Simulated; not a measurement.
# Ge2H6 (singlet): correlated methods under varied settings at a displaced geometry (v1)

What do other methods and options give for Ge2H6 (singlet) at this geometry, and how long do they take?

The runs use an electronic-structure code, Gaussian basis; the settings change from run to run.

13 further runs of the same task are left out: 5 that didn't finish, 8 set aside as unsound or not needed.

### Step 1. The geometry

The geometry is a PBE0/def2-TZVP stationary point (not a proven minimum) with its atoms shifted at random (size 0.040 Å). No spin-orbit coupling is included. The filled d shell of Ge may be among the frozen orbitals whatever the setting's name suggests; the logs give the count.

8 atoms, charge 0, spin multiplicity 1.

Atoms are counted from 1 here; the program's logs count them from 0.

Bond lengths: Ge1–Ge2 2.421 Å, Ge1–H3 1.563 Å, Ge1–H4 1.548 Å, Ge1–H5 1.636 Å, Ge2–H6 1.527 Å, Ge2–H7 1.556 Å, Ge2–H8 1.554 Å. Angles: Ge2–Ge1–H3 108.6°, Ge2–Ge1–H4 112.5°, Ge2–Ge1–H5 112.3°, H3–Ge1–H4 111.2°, H3–Ge1–H5 105.8°, H4–Ge1–H5 106.3°, Ge1–Ge2–H6 109.6°, Ge1–Ge2–H7 110.2°, Ge1–Ge2–H8 112.2°, H6–Ge2–H7 112.0°, H6–Ge2–H8 107.3°, H7–Ge2–H8 105.7°.

### Step 2. MRCISD+Q(4,3)/STO-3G

Contents of in.yaml:

```yaml
crystal:
  periodic: [false, false, false]
  atoms:
    - {symbol: Ge, position_ang: [-1.209869, 0.003171, 0.006909]}
    - {symbol: Ge, position_ang: [1.210898, -0.004206, -0.004240]}
    - {symbol: H, position_ang: [-1.702955, 1.485696, -0.038521]}
    - {symbol: H, position_ang: [-1.797882, -0.746280, 1.226981]}
    - {symbol: H, position_ang: [-1.840314, -0.715659, -1.320920]}
    - {symbol: H, position_ang: [1.717629, -1.443907, -0.039693]}
    - {symbol: H, position_ang: [1.755582, 0.774285, 1.228529]}
    - {symbol: H, position_ang: [1.793728, 0.720417, -1.248680]}
basis:
  gaussian: {orbitals: STO-3G}
correlation: {method: fic_mrcisd_q, electrons: valence, active_space: {window: {electrons: 4, orbitals: 3}}}
```

Run with:

```
> dft run in.yaml --threads 1 --pin off --events-out ev --progress --plain --max-ram 2393MiB
```

Log:

```text
Functional definition: HF
  name "HF"
  cite "Fock, Z. Phys. 61, 126 (1930) doi:10.1007/BF01340294"
  parent pbe
[...]
437 factors; integrals over basis functions are off by at most 3.8e-5 eV
[...]
mean field -111757.64692277 eV, -4107.0177723580 hartree, gradient 2.8e-6 eV, S^2 0.000000; 0 other end points of the search recorded, 0 dependent functions left out
reference -111757.64692277 eV, -4107.0177723580 hartree; 35, 35 occupied and 7, 7 virtual orbitals, 437 factors
state -111758.13653579 eV, -4107.0357653048 hartree
contracted CI cycle   1: correlation 0.00000000 eV, 0.0000000000 hartree, residual 9.79e0 eV
contracted CI cycle   2: correlation -2.50882471 eV, -0.0921976074 hartree, residual 1.85e0 eV
contracted CI cycle   3: correlation -2.58007364 eV, -0.0948159575 hartree, residual 4.56e-1 eV
contracted CI cycle   4: correlation -2.58437473 eV, -0.0949740197 hartree, residual 1.43e-1 eV
contracted CI cycle   5: correlation -2.58479764 eV, -0.0949895614 hartree, residual 4.91e-2 eV
contracted CI cycle   6: correlation -2.58483752 eV, -0.0949910268 hartree, residual 1.68e-2 eV
contracted CI cycle   7: correlation -2.58484196 eV, -0.0949911898 hartree, residual 4.42e-3 eV
contracted CI cycle   8: correlation -2.58484232 eV, -0.0949912031 hartree, residual 1.46e-3 eV
state -111758.13653579 eV, -4107.0357653048 hartree; corrected -111760.90968985 eV, -4107.1376768366 hartree
state -111757.82629992 eV, -4107.0243643467 hartree
contracted CI cycle   1: correlation 0.00000000 eV, 0.0000000000 hartree, residual 1.03e1 eV
contracted CI cycle   2: correlation -2.76799557 eV, -0.1017219611 hartree, residual 2.00e0 eV
contracted CI cycle   3: correlation -2.85096981 eV, -0.1047712082 hartree, residual 4.62e-1 eV
contracted CI cycle   4: correlation -2.85509555 eV, -0.1049228262 hartree, residual 1.41e-1 eV
contracted CI cycle   5: correlation -2.85552050 eV, -0.1049384429 hartree, residual 5.26e-2 eV
contracted CI cycle   6: correlation -2.85556754 eV, -0.1049401716 hartree, residual 1.68e-2 eV
contracted CI cycle   7: correlation -2.85557206 eV, -0.1049403376 hartree, residual 4.98e-3 eV
contracted CI cycle   8: correlation -2.85557248 eV, -0.1049403532 hartree, residual 1.52e-3 eV
state -111757.82629992 eV, -4107.0243643467 hartree; corrected -111760.91208064 eV, -4107.1377646965 hartree
state -111757.82629992 eV, -4107.0243643467 hartree; corrected -111760.91208064 eV, -4107.1377646965 hartree
WARN: the results are in doubt because another end's mean lies 0.310 eV lower, and its corrected mean 0.002 eV higher
Total energy: -111760.91208064 eV, -4107.1377646965 hartree
In doubt: another end's mean lies 0.310 eV lower, and its corrected mean 0.002 eV higher
```

Run time: 12 s. Hardware: 1 thread of Intel Xeon at 2.50GHz, shared host.

From the report: 9 determinants; active occupations 2.00, 1.99, 0.01. Mind the lines of doubt at the end of the log.

### Step 3. CCSDT on UHF/STO-3G

Edit in.yaml of step 2 so:

```diff
@@ -13,2 +13,3 @@
   gaussian: {orbitals: STO-3G}
-correlation: {method: fic_mrcisd_q, electrons: valence, active_space: {window: {electrons: 4, orbitals: 3}}}
+magnetization: {spin_polarized: true, initial_magnetization: 0}
+correlation: {method: ccsdt, electrons: valence}
```

The command is unchanged.

Log, cut to the lines that bear on the results:

```text
Functional definition: HF
  name "HF"
  cite "Fock, Z. Phys. 61, 126 (1930) doi:10.1007/BF01340294"
  parent pbe
[...]
584 factors; integrals over basis functions are off by at most 3.5e-8 eV
[...]
mean field -111757.64730325 eV, -4107.0177863403 hartree, gradient 2.0e-6 eV, S^2 0.000000; 1 other end points of the search recorded, 0 dependent functions left out
18 core orbitals not correlated: weight in the atoms' cores, before any rotation towards them, 1.000 or more for the frozen orbitals, at most 0.000 for the correlated occupied ones
reference -111757.64730325 eV, -4107.0177863403 hartree; 17, 17 occupied and 7, 7 virtual orbitals, 584 factors
second order -2.15966137 eV of doubles, -0.00000000 eV of singles
cycle   1  -2.83137482 eV  change   -6.7e-1 eV  update   7.3e-2
[...]
cycle  13  -3.25677301 eV  change   -2.8e-7 eV  update   3.0e-6
Total energy: -111760.90407626 eV, -4107.1374705410 hartree
```

It took 23 s on 1 thread of Intel Xeon at 2.50GHz, shared host.

From the report: ⟨S²⟩ of the determinant 0.000 (pure singlet: 0.00); correlation -3.2568 eV; T1 0.003; largest double amplitude 0.06.

### Step 4. CCSD(T) on RHF/cc-pVDZ

Edit in.yaml of step 3 so:

```diff
@@ -12,4 +12,5 @@
 basis:
-  gaussian: {orbitals: STO-3G}
-magnetization: {spin_polarized: true, initial_magnetization: 0}
-correlation: {method: ccsdt, electrons: valence}
+  gaussian: {orbitals: cc-pVDZ, fitting: {mean_field: def2-universal-jkfit}}
+magnetization: {spin_polarized: false}
+correlation: {method: ccsd_t, electrons: valence}
+scf: {lower_state_search: light}
```

Launched as before.

Log, cut to the lines that bear on the results:

```text
Functional definition: HF
  name "HF"
  cite "Fock, Z. Phys. 61, 126 (1930) doi:10.1007/BF01340294"
  parent pbe
[...]
640 factors; integrals over basis functions are off by at most 4.1e-1 eV
[...]
mean field -113040.06869050 eV, -4154.1459030652 hartree, gradient 1.1e-6 eV, S^2 0.000000; 0 other end points of the search recorded, 0 dependent functions left out
18 core orbitals not correlated: weight in the atoms' cores, before any rotation towards them, 1.000 or more for the frozen orbitals, at most 0.000 for the correlated occupied ones
reference -113040.06869050 eV, -4154.1459030652 hartree; 17, 17 occupied and 49, 49 virtual orbitals, 640 factors
second order -6.74476510 eV of doubles, -0.00000000 eV of singles
cycle   1  -7.66109384 eV  change   -9.2e-1 eV  update   7.9e-2
[...]
cycle   7  -8.07109992 eV  change    7.0e-6 eV  update   3.7e-5
perturbative correction -0.22392263 eV, -0.0082290048 hartree
Total energy: -113048.36371305 eV, -4154.4507395213 hartree
```

Wall time 15 s (1 thread of Intel Xeon at 2.50GHz, shared host).

From the report: correlation -8.2950 eV; T1 0.008; largest double amplitude 0.04.

### Step 5. BCCD/6-31G

Edit in.yaml of step 4 so:

```diff
@@ -12,5 +12,5 @@
 basis:
-  gaussian: {orbitals: cc-pVDZ, fitting: {mean_field: def2-universal-jkfit}}
+  gaussian: {orbitals: 6-31G, fitting: {mean_field: def2-universal-jkfit}, point_charges: [{charge: 1.00, position_ang: [4.608, -0.385, -0.169]}]}
 magnetization: {spin_polarized: false}
-correlation: {method: ccsd_t, electrons: valence}
-scf: {lower_state_search: light}
+hamiltonian: {xc: {name: PBE}, pseudopotentials: {relativity: scalar}}
+correlation: {method: bccd, electrons: outside_noble_gas}
```

Same command.

Log, cut to the lines that bear on the results:

```text
Functional definition: PBE
  name "PBE"
  cite "Perdew, Burke & Ernzerhof, Phys. Rev. Lett. 77, 3865 (1996) doi:10.1103/PhysRevLett.77.3865"
  parent pbe
[...]
640 factors; integrals over basis functions are off by at most 1.0e-1 eV
[...]
mean field -114041.01924191 eV, -4190.9301573612 hartree, gradient 6.3e-6 eV, S^2 0.000000; 0 other end points of the search recorded, 0 dependent functions left out
28 core orbitals not correlated: weight in the atoms' cores, before any rotation towards them, 0.997 or more for the frozen orbitals, at most 0.001 for the correlated occupied ones
reference -113967.34039709 eV, -4188.2225097552 hartree; 7, 7 occupied and 35, 35 virtual orbitals, 640 factors
second order -3.39360212 eV of doubles, -0.41972671 eV of singles
cycle   1  -4.45394689 eV  change   -6.6e-1 eV  update   6.8e-2
[...]
cycle   8  -4.77578907 eV  change    1.6e-6 eV  update   1.3e-5
Total energy: -113972.11618616 eV, -4188.3980167666 hartree
Relativity: scalar
```

Run time: 7.1 s. Hardware: 1 thread of Intel Xeon at 2.50GHz, shared host.

From the report: correlation -4.7758 eV; largest double amplitude 0.04.

### Step 6. HF/cc-pVDZ

Edit in.yaml of step 5 so:

```diff
@@ -12,5 +12,5 @@
 basis:
-  gaussian: {orbitals: 6-31G, fitting: {mean_field: def2-universal-jkfit}, point_charges: [{charge: 1.00, position_ang: [4.608, -0.385, -0.169]}]}
+  gaussian: {orbitals: cc-pVDZ}
 magnetization: {spin_polarized: false}
-hamiltonian: {xc: {name: PBE}, pseudopotentials: {relativity: scalar}}
-correlation: {method: bccd, electrons: outside_noble_gas}
+hamiltonian: {xc: hf}
+output: {orbitals: {seedname: orbitals}}
```

Same command.

Log:

```text
Functional definition: HF
  name "HF"
  cite "Fock, Z. Phys. 61, 126 (1930) doi:10.1007/BF01340294"
  parent pbe
  exchange = exact_x
  correlation = 0
910 factors; integrals over basis functions are off by at most 9.3e-4 eV
mean field evaluation 1: about -113039.2212 eV, gradient 1.2e1 eV
mean field evaluation 2: about -113039.2277 eV, gradient 1.2e1 eV
mean field evaluation 4: about -113040.0657 eV, gradient 8.2e-1 eV
mean field evaluation 8: about -113040.0697 eV, gradient 1.1e-5 eV
mean field -113040.06967959 eV, -4154.1459394138 hartree, gradient 1.8e-5 eV, S^2 0.000000; 0 other end points of the search recorded, 0 dependent functions left out
reference -113040.06967959 eV, -4154.1459394138 hartree; 35, 35 occupied and 49, 49 virtual orbitals, 910 factors
Total energy: -113040.06967959 eV, -4154.1459394138 hartree
```

It took 6 s on 1 thread of Intel Xeon at 2.50GHz, shared host.

### Step 7. CCSD(T) on RHF/def2-SVP

Edit in.yaml of step 6 so:

```diff
@@ -12,5 +12,5 @@
 basis:
-  gaussian: {orbitals: cc-pVDZ}
+  gaussian: {orbitals: def2-SVP}
 magnetization: {spin_polarized: false}
-hamiltonian: {xc: hf}
-output: {orbitals: {seedname: orbitals}}
+correlation: {method: ccsd_t, electrons: outside_noble_gas}
+output: {forces: true}
```

Launched as before.

Log, cut to the lines that bear on the results:

```text
Functional definition: HF
  name "HF"
  cite "Fock, Z. Phys. 61, 126 (1930) doi:10.1007/BF01340294"
  parent pbe
[...]
938 factors; integrals over basis functions are off by at most 1.4e-3 eV
[...]
mean field -113027.53366983 eV, -4153.6852495521 hartree, gradient 1.4e-6 eV, S^2 0.000000; 0 other end points of the search recorded, 0 dependent functions left out
28 core orbitals not correlated: weight in the atoms' cores, before any rotation towards them, 1.000 or more for the frozen orbitals, at most 0.000 for the correlated occupied ones
reference -113027.53366983 eV, -4153.6852495521 hartree; 7, 7 occupied and 59, 59 virtual orbitals, 938 factors
second order -5.63152586 eV of doubles, -0.00000000 eV of singles
cycle   1  -6.59605547 eV  change   -9.6e-1 eV  update   7.3e-2
[...]
cycle   8  -6.95379962 eV  change   -1.1e-5 eV  update   8.0e-6
perturbative correction -0.16356002 eV, -0.0060107199 hartree
[...]
Total energy: -113034.65102947 eV, -4153.9468076947 hartree
Atom 0 at    -1.209869     0.003171     0.006909 Å, force    -1.017155    -0.210392    -1.135574 eV/Å
Atom 1 at     1.210898    -0.004206    -0.004240 Å, force     0.418983     0.432514    -0.084663 eV/Å
Atom 2 at    -1.702955     1.485696    -0.038521 Å, force     0.024720    -0.321149     0.130633 eV/Å
Atom 3 at    -1.797882    -0.746280     1.226981 Å, force     0.066540     0.136052    -0.025559 eV/Å
Atom 4 at    -1.840314    -0.715659    -1.320920 Å, force     0.580192     0.523743     1.011905 eV/Å
Atom 5 at     1.717629    -1.443907    -0.039693 Å, force     0.171636    -0.240865     0.120661 eV/Å
Atom 6 at     1.755582     0.774285     1.228529 Å, force    -0.077583    -0.241958    -0.095415 eV/Å
Atom 7 at     1.793728     0.720417    -1.248680 Å, force    -0.167332    -0.077945     0.078011 eV/Å
Dipole moment:     0.029839    -0.010381     0.047005 e Å
```

Wall time 26 s (1 thread of Intel Xeon at 2.50GHz, shared host); peak memory 0.3 GiB.

From the report: correlation -7.1174 eV; T1 0.011; largest double amplitude 0.04.

### Step 8. BCCD on RHF/cc-pVDZ

Edit in.yaml of step 7 so:

```diff
@@ -12,5 +12,5 @@
 basis:
-  gaussian: {orbitals: def2-SVP}
+  gaussian: {orbitals: cc-pVDZ}
 magnetization: {spin_polarized: false}
-correlation: {method: ccsd_t, electrons: outside_noble_gas}
-output: {forces: true}
+correlation: {method: bccd, electrons: outside_noble_gas, diis_vectors: 4}
+scf: {lower_state_search: off}
```

Launched as before.

Log, cut to the lines that bear on the results:

```text
Functional definition: HF
  name "HF"
  cite "Fock, Z. Phys. 61, 126 (1930) doi:10.1007/BF01340294"
  parent pbe
[...]
910 factors; integrals over basis functions are off by at most 9.3e-4 eV
[...]
mean field -113040.06967959 eV, -4154.1459394138 hartree, gradient 2.7e-6 eV, S^2 0.000000; 0 other end points of the search recorded, 0 dependent functions left out
28 core orbitals not correlated: weight in the atoms' cores, before any rotation towards them, 0.999 or more for the frozen orbitals, at most 0.000 for the correlated occupied ones
reference -113040.06967959 eV, -4154.1459394138 hartree; 7, 7 occupied and 49, 49 virtual orbitals, 910 factors
second order -5.60018583 eV of doubles, -0.00000000 eV of singles
cycle   1  -6.60192141 eV  change    -1.0e0 eV  update   7.4e-2
[...]
cycle  10  -6.95025438 eV  change   -3.2e-6 eV  update   1.3e-6
Total energy: -113047.01993397 eV, -4154.4013565511 hartree
Checks for a lower state left out: stability, starts, cluster_reference, orbital_swaps, neighbouring_geometries, increment
```

Run time: 8 s. Hardware: 1 thread of Intel Xeon at 2.50GHz, shared host.

From the report: correlation -6.9503 eV; largest double amplitude 0.04.

### Step 9. BCCD on RHF/6-31G

Edit in.yaml of step 8 so:

```diff
@@ -12,5 +12,6 @@
 basis:
-  gaussian: {orbitals: cc-pVDZ}
+  gaussian: {orbitals: 6-31G, point_charges: [{charge: 1.00, position_ang: [5.182, -0.221, -0.861]}]}
 magnetization: {spin_polarized: false}
-correlation: {method: bccd, electrons: outside_noble_gas, diis_vectors: 4}
-scf: {lower_state_search: off}
+correlation: {method: bccd, electrons: outside_noble_gas}
+scf: {omitted_lower_state_checks: [cluster_reference]}
+output: {forces: true}
```

The command is unchanged.

Log, cut to the lines that bear on the results:

```text
Functional definition: HF
  name "HF"
  cite "Fock, Z. Phys. 61, 126 (1930) doi:10.1007/BF01340294"
  parent pbe
[...]
692 factors; integrals over basis functions are off by at most 4.4e-4 eV
[...]
mean field -113022.61319379 eV, -4153.5044253932 hartree, gradient 2.1e-6 eV, S^2 0.000000; 0 other end points of the search recorded, 0 dependent functions left out
28 core orbitals not correlated: weight in the atoms' cores, before any rotation towards them, 0.998 or more for the frozen orbitals, at most 0.001 for the correlated occupied ones
reference -113022.61319379 eV, -4153.5044253932 hartree; 7, 7 occupied and 35, 35 virtual orbitals, 692 factors
second order -3.12897089 eV of doubles, -0.00000000 eV of singles
cycle   1  -3.86318879 eV  change   -7.3e-1 eV  update   7.3e-2
[...]
cycle   9  -4.21897997 eV  change   -5.6e-7 eV  update   2.4e-6
[...]
Total energy: -113026.83217377 eV, -4153.6594700474 hartree
Atom 0 at    -1.209869     0.003171     0.006909 Å, force    -1.244280    -0.178520    -1.082191 eV/Å
Atom 1 at     1.210898    -0.004206    -0.004240 Å, force    -0.300677     0.437763     0.108254 eV/Å
Atom 2 at    -1.702955     1.485696    -0.038521 Å, force     0.081779    -0.062950     0.114121 eV/Å
Atom 3 at    -1.797882    -0.746280     1.226981 Å, force     0.116608    -0.009146     0.182855 eV/Å
Atom 4 at    -1.840314    -0.715659    -1.320920 Å, force     0.571074     0.373140     0.745039 eV/Å
Atom 5 at     1.717629    -1.443907    -0.039693 Å, force     0.480761    -0.564545     0.069996 eV/Å
Atom 6 at     1.755582     0.774285     1.228529 Å, force     0.209026    -0.092421     0.109230 eV/Å
Atom 7 at     1.793728     0.720417    -1.248680 Å, force     0.209788     0.083449    -0.260955 eV/Å
Dipole moment:    -0.389995    -0.004380     0.106560 e Å
Checks for a lower state left out: cluster_reference
```

Run time: 13 s. Hardware: 1 thread of Intel Xeon at 2.50GHz, shared host.

From the report: correlation -4.2190 eV; largest double amplitude 0.04.

### Step 10. CCSD(T) on RHF/cc-pVDZ

Edit in.yaml of step 9 so:

```diff
@@ -12,6 +12,6 @@
 basis:
-  gaussian: {orbitals: 6-31G, point_charges: [{charge: 1.00, position_ang: [5.182, -0.221, -0.861]}]}
+  gaussian: {orbitals: cc-pVDZ}
 magnetization: {spin_polarized: false}
-correlation: {method: bccd, electrons: outside_noble_gas}
-scf: {omitted_lower_state_checks: [cluster_reference]}
+correlation: {method: ccsd_t, electrons: outside_noble_gas}
+scf: {lower_state_search: light}
 output: {forces: true}
```

The command is unchanged.

Log, cut to the lines that bear on the results:

```text
Functional definition: HF
  name "HF"
  cite "Fock, Z. Phys. 61, 126 (1930) doi:10.1007/BF01340294"
  parent pbe
[...]
910 factors; integrals over basis functions are off by at most 9.3e-4 eV
[...]
mean field -113040.06967959 eV, -4154.1459394138 hartree, gradient 2.7e-6 eV, S^2 0.000000; 0 other end points of the search recorded, 0 dependent functions left out
28 core orbitals not correlated: weight in the atoms' cores, before any rotation towards them, 0.999 or more for the frozen orbitals, at most 0.000 for the correlated occupied ones
reference -113040.06967959 eV, -4154.1459394138 hartree; 7, 7 occupied and 49, 49 virtual orbitals, 910 factors
second order -5.60018583 eV of doubles, -0.00000000 eV of singles
cycle   1  -6.58980401 eV  change   -9.9e-1 eV  update   7.4e-2
[...]
cycle   8  -6.95511597 eV  change   -1.1e-5 eV  update   7.8e-6
perturbative correction -0.15697783 eV, -0.0057688290 hartree
[...]
Total energy: -113047.18177339 eV, -4154.4073040401 hartree
Atom 0 at    -1.209869     0.003171     0.006909 Å, force    -0.989048    -0.213504    -1.135472 eV/Å
Atom 1 at     1.210898    -0.004206    -0.004240 Å, force     0.395009     0.430890    -0.084405 eV/Å
Atom 2 at    -1.702955     1.485696    -0.038521 Å, force     0.007999    -0.263429     0.130122 eV/Å
Atom 3 at    -1.797882    -0.746280     1.226981 Å, force     0.045888     0.107615     0.022431 eV/Å
Atom 4 at    -1.840314    -0.715659    -1.320920 Å, force     0.560303     0.497633     0.964512 eV/Å
Atom 5 at     1.717629    -1.443907    -0.039693 Å, force     0.188131    -0.294946     0.120375 eV/Å
Atom 6 at     1.755582     0.774285     1.228529 Å, force    -0.059842    -0.213637    -0.048278 eV/Å
Atom 7 at     1.793728     0.720417    -1.248680 Å, force    -0.148440    -0.050621     0.030715 eV/Å
Dipole moment:     0.030204    -0.010300     0.046650 e Å
```

It took 25 s on 1 thread of Intel Xeon at 2.50GHz, shared host.

From the report: correlation -7.1121 eV; T1 0.011; largest double amplitude 0.04.

### Step 11. The runs in one table

Where basis and cores are those of an earlier RCCSDT(Q)/cc-pVDZ run (-113047.2184 eV), and the state is the same kind, the miss against it is given. † marks a result that the program doubts.

```
                                                              level         correlated  functions   energy (eV)  from RCCSDT(Q) (meV)   time
                                             MRCISD+Q(4,3)/STO-3G †            valence         42  -111760.9121                         12 s
                                                CCSDT on UHF/STO-3G            valence         42  -111760.9041                         23 s
                                             CCSD(T) on RHF/cc-pVDZ            valence         84  -113048.3637                         15 s
BCCD/6-31G (beside a point charge, on PBE orbitals, relativity set)  outside noble gas         70  -113972.1162                        7.1 s
                                                         HF/cc-pVDZ                            84  -113040.0697                7148.7    6 s
                                            CCSD(T) on RHF/def2-SVP  outside noble gas         94  -113034.6510                         26 s
                                                BCCD on RHF/cc-pVDZ  outside noble gas         84  -113047.0199                 198.4    8 s
                          BCCD on RHF/6-31G (beside a point charge)  outside noble gas         70  -113026.8322                         13 s
                                             CCSD(T) on RHF/cc-pVDZ  outside noble gas         84  -113047.1818                  36.6   25 s
```

### Step 12. What came out

| quantity | value |
| --- | --- |
| runs | 9 |
| quickest | HF/cc-pVDZ, 6 s |
| slowest | CCSD(T) on RHF/def2-SVP, 26 s |

**Reading.** Total energies in different bases, with other cores or another treatment of relativity can't be set against each other. CCSD(T) on RHF/def2-SVP took 4 times as long as HF/cc-pVDZ; the jobs differ in more than the method. Among the correlated runs with a miss given, it spans +37 to +198 meV. Hartree-Fock, CASSCF and CASCI lack dynamic correlation by design.
